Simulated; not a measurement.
# HfN: biaxial against axial strain, part 2 of 2

Aim: for HfN, map the energy over biaxial and axial strain.

DFT r2SCAN, scalar-relativistic, plane waves, PAW. The steps go on from the part before.

## Step 10: Point p = 0.050, q = 0.000

File input.yaml:

```yaml
crystal:
  lattice:
    - [0.0, 2.5775631, 2.454822]
    - [2.5775631, 0.0, 2.454822]
    - [2.5775631, 2.5775631, 0.0]
  atoms:
    - { symbol: Hf, position: [0.0, 0.0, 0.0] }
    - { symbol: "N", position: [0.75, 0.75, 0.75] }
basis:
  ecutwfc: 500
kpoints:
  mp_grid: { grid: [16, 16, 16] }
hamiltonian:
  xc: r2scan
scf:
  occupations: { method: gaussian, width: 0.15 }
output:
  forces: true
  stress: true
  eigenvalues: true
```

On the command line:

```console
dft run input.yaml --threads 1 --pin off --max-ram 2560MiB --backend cpu --events-out ev --progress --plain --runs-dir out
```

Log, cut to the lines that bear on the results:

```text
Warning: RAYON_NUM_THREADS=1 ignored (pool sized by the plan → 1); use --threads N
[...]
Pseudopotentials: kind: paw
Pseudopotential: Hf, paw, valence charge 26, recommended cutoff 500 eV (meta_gga), Hf.paw
Pseudopotential: N, paw, valence charge 5, recommended cutoff 500 eV (meta_gga), N.paw
Functional definition: r2SCAN
[...]
Crystal: 2 atoms, lattice volume = 32.619 Å³
Basis set: ecut = 500 eV, 845 PW (Γ), exchange–correlation on 108×108×108 points (64 copies of the dense FFT grid, shifted against one another)
Bands: 20, of which v1, the nominal top of the filled ones, is band 16 counted from 1 (15 counted from 0)
Symmetry: 8 space group operations
Space group: I-4m2 (ITA 119), of the structure as read, at distance tolerance 3.2e-5 Å
k-points: 349 of 4096 (time reversal used)
[...]
SCF iter   1: F=—  HF=-16120.912014 eV  |F-HF|=—  |Δ(HF+E_count)|=         —  Δρ=9.86e-3  dr2=2.02e-2  dr2_τ=9.32e-2  ethr=1.77e-3  ⟨swp⟩=4.1  Hψ=26757  notcnv=0
[...]
SCF iter   8: F=-16120.922118 eV  HF=-16120.922118 eV  |F-HF|=4.27e-8  |Δ(HF+E_count)|=   6.43e-9  Δρ=1.29e-5  dr2=7.06e-8  dr2_τ=3.02e-9  ethr=3.23e-10  ⟨swp⟩=5.8  Hψ=27841  notcnv=0
[...]
SCF converged after 8 iterations
Free energy (F): -16120.922118 eV
[...]
E sigma→0 (E₀):  -16120.918506 eV
Entropy (-TS):   -0.007225 eV (-3.613 meV/atom)
Fermi energy:    16.045384 eV
[...]
--- Forces (eV/Å), atoms counted from 1 ---
  atom   1  Hf    -0.00000000     0.00000000    -0.00000000
  atom   2  N      0.00000000     0.00000000     0.00000000
[...]
--- Stress (GPa, compression-positive) ---
      -20.296120       0.000000      -0.000000
        0.000000     -20.296120       0.000000
       -0.000000       0.000000     -12.878546
  P = ⅓ Tr σ = -17.8236 GPa (-178.236 kbar)
--- Band table (eV; the first three rows and the last of 349) ---
  k-point 0: bands = ["-48.7220", "-16.6146", "-16.5946", "-16.5946", "-0.8348", "2.8492", "2.8503", "2.8503", "2.8998", "2.8998", "2.9020", "2.9769", "10.6387", "10.6387", "10.7695", "15.1247", "17.9694", "18.5017", "22.0109", "22.0109"]
[...]
```

Run time: 2.4 min. Hardware: 1 thread of AMD EPYC (Zen 3), shared host; peak memory 0.65 GiB.

## Step 11: At p = 0.050, q = 0.050

Edit input.yaml of step 10 so:

```diff
@@ -2,4 +2,4 @@
   lattice:
-    - [0.0, 2.5775631, 2.454822]
-    - [2.5775631, 0.0, 2.454822]
+    - [0.0, 2.5775631, 2.5775631]
+    - [2.5775631, 0.0, 2.5775631]
     - [2.5775631, 2.5775631, 0.0]
```

On the command line:

```console
dft run input.yaml --threads 1 --pin off --max-ram 2560MiB --backend cpu --events-out ev --progress --plain --runs-dir out
```

Log, cut to the lines that bear on the results:

```text
[...]
SCF converged after 8 iterations
Free energy (F): -16120.736966 eV
[...]
E sigma→0 (E₀):  -16120.733022 eV
Entropy (-TS):   -0.007887 eV (-3.944 meV/atom)
Fermi energy:    15.171475 eV
[...]
--- Forces (eV/Å), atoms counted from 1 ---
  atom   1  Hf    -0.00000000     0.00000000    -0.00000000
  atom   2  N      0.00000000    -0.00000000     0.00000000
[...]
--- Stress (GPa, compression-positive) ---
      -23.317571       0.000000      -0.000000
       -0.000000     -23.317571       0.000000
       -0.000000       0.000000     -23.317571
  P = ⅓ Tr σ = -23.3176 GPa (-233.176 kbar)
--- Band table (eV; the first three rows and the last of 145) ---
  k-point 0: bands = ["-49.7627", "-17.6313", "-17.6313", "-17.6313", "-1.4615", "1.8030", "1.8030", "1.8030", "1.8468", "1.8468", "1.8468", "1.9281", "10.0100", "10.0100", "10.0100", "14.1512", "17.2588", "17.2588", "21.0680", "21.0680"]
[...]
```

Run time: 65 s. Hardware: 1 thread of AMD EPYC (Zen 3), shared host; peak memory 0.52 GiB.

## Step 12: At p = -0.050, q = -0.025

Edit input.yaml of step 11 so:

```diff
@@ -2,5 +2,5 @@
   lattice:
-    - [0.0, 2.5775631, 2.5775631]
-    - [2.5775631, 0.0, 2.5775631]
-    - [2.5775631, 2.5775631, 0.0]
+    - [0.0, 2.3320809, 2.39345145]
+    - [2.3320809, 0.0, 2.39345145]
+    - [2.3320809, 2.3320809, 0.0]
   atoms:
```

On the command line:

```console
dft run input.yaml --threads 1 --pin off --max-ram 2560MiB --backend cpu --events-out ev --progress --plain --runs-dir out
```

Log, cut to the lines that bear on the results:

```text
[...]
SCF converged after 8 iterations
Free energy (F): -16120.869350 eV
[...]
E sigma→0 (E₀):  -16120.866539 eV
Entropy (-TS):   -0.005622 eV (-2.811 meV/atom)
Fermi energy:    20.556527 eV
[...]
--- Forces (eV/Å), atoms counted from 1 ---
  atom   1  Hf    -0.00000000     0.00000000     0.00000000
  atom   2  N      0.00000000     0.00000000     0.00000000
[...]
--- Stress (GPa, compression-positive) ---
       31.407058      -0.000000       0.000000
       -0.000000      31.407058       0.000000
        0.000000       0.000000      27.064317
  P = ⅓ Tr σ = 29.9595 GPa (299.595 kbar)
--- Band table (eV; the first three rows and the last of 349) ---
  k-point 0: bands = ["-43.4529", "-11.3658", "-11.3641", "-11.3641", "2.4732", "8.1571", "8.1610", "8.1610", "8.2652", "8.2675", "8.2675", "8.3116", "14.0424", "14.1190", "14.1190", "20.2363", "23.0653", "23.4628", "27.9317", "28.4492"]
[...]
```

It took 1.9 min on 1 thread of AMD EPYC (Zen 3), shared host; peak memory 0.59 GiB.

## Step 13: Point p = -0.050, q = 0.025

Edit input.yaml of step 12 so:

```diff
@@ -2,4 +2,4 @@
   lattice:
-    - [0.0, 2.3320809, 2.39345145]
-    - [2.3320809, 0.0, 2.39345145]
+    - [0.0, 2.3320809, 2.51619255]
+    - [2.3320809, 0.0, 2.51619255]
     - [2.3320809, 2.3320809, 0.0]
```

On the command line:

```console
dft run input.yaml --threads 1 --pin off --max-ram 2560MiB --backend cpu --events-out ev --progress --plain --runs-dir out
```

Log, cut to the lines that bear on the results:

```text
Warning: RAYON_NUM_THREADS=1 ignored (pool sized by the plan → 1); use --threads N
[...]
[... 4 set-up lines as earlier in the session ...]
[...]
Crystal: 2 atoms, lattice volume = 27.369 Å³
Basis set: ecut = 500 eV, 717 PW (Γ), exchange–correlation on 108×108×100 points (64 copies of the dense FFT grid, shifted against one another)
Bands: 20, of which v1, the nominal top of the filled ones, is band 16 counted from 1 (15 counted from 0)
[... 2 set-up lines as earlier in the session ...]
k-points: 349 of 4096 (time reversal used)
[...]
SCF iter   1: F=—  HF=-16120.974998 eV  |F-HF|=—  |Δ(HF+E_count)|=         —  Δρ=1.02e-2  dr2=1.89e-2  dr2_τ=1.42e-1  ethr=1.77e-3  ⟨swp⟩=4.2  Hψ=26824  notcnv=0
[...]
SCF iter   8: F=-16121.004727 eV  HF=-16121.004727 eV  |F-HF|=2.02e-8  |Δ(HF+E_count)|=   1.74e-7  Δρ=1.16e-5  dr2=4.77e-8  dr2_τ=2.16e-9  ethr=3.23e-10  ⟨swp⟩=6.6  Hψ=32350  notcnv=0
[...]
SCF converged after 8 iterations
Free energy (F): -16121.004727 eV
[...]
E sigma→0 (E₀):  -16121.001249 eV
Entropy (-TS):   -0.006956 eV (-3.478 meV/atom)
Fermi energy:    19.511749 eV
[...]
--- Forces (eV/Å), atoms counted from 1 ---
  atom   1  Hf    -0.00000000    -0.00000000     0.00000000
  atom   2  N      0.00000000    -0.00000000     0.00000000
[...]
--- Stress (GPa, compression-positive) ---
       19.775303       0.000000       0.000000
       -0.000000      19.775303       0.000000
        0.000000       0.000000       5.856275
  P = ⅓ Tr σ = 15.1356 GPa (151.356 kbar)
--- Band table (eV; the first three rows and the last of 349) ---
  k-point 0: bands = ["-44.6883", "-12.5964", "-12.5964", "-12.5957", "1.6817", "6.9106", "6.9160", "6.9160", "6.9991", "7.0046", "7.0046", "7.0561", "13.1596", "13.4005", "13.4005", "18.9795", "21.5573", "22.6162", "25.8834", "27.3065"]
[...]
```

Wall time 2.4 min (1 thread of AMD EPYC (Zen 3), shared host); peak memory 0.62 GiB.

## Step 14: Results of the scan

Energy above the undisturbed cell in meV/atom; points alike by symmetry are filled in, and a dash was not computed:

```csv
p \ q,-0.050,-0.025,0.000,0.025,0.050
-0.050,207.6,139.3,94.4,71.6,69.4
-0.025,–,–,–,–,–
0.000,26.2,–,0.0,–,43.8
0.025,–,–,–,–,–
0.050,76.0,–,112.9,–,205.5
```

Pressure in GPa:

| p \ q | -0.050 | -0.025 | 0.000 | 0.025 | 0.050 |
| --- | --- | --- | --- | --- | --- |
| -0.050 | 38.6 | 30.0 | 22.2 | 15.1 | 8.9 |
| -0.025 | – | – | – | – | – |
| 0.000 | 8.7 | – | -2.2 | – | -10.8 |
| 0.025 | – | – | – | – | – |
| 0.050 | -10.9 | – | -17.8 | – | -23.3 |

## Step 15: What came out

This closing draws on all 2 parts.

| quantity | value |
| --- | --- |
| highest point | 207.6 meV/atom at (p, q) = (-0.050, -0.050) |
| lowest point away from the origin | 26.2 meV/atom at (0.000, -0.050) |

In words: No computed point lies below the origin. At |p| = |q| = 0.050, points where p and q have the same sign cost 206.5 meV/atom on average, those of opposite sign 72.7: stretching in the plane is cheaper with a contraction along z. The runs treat Hf without spin-orbit coupling. The final runs have no spin polarisation, so no magnetic state was tried and one may lie lower.
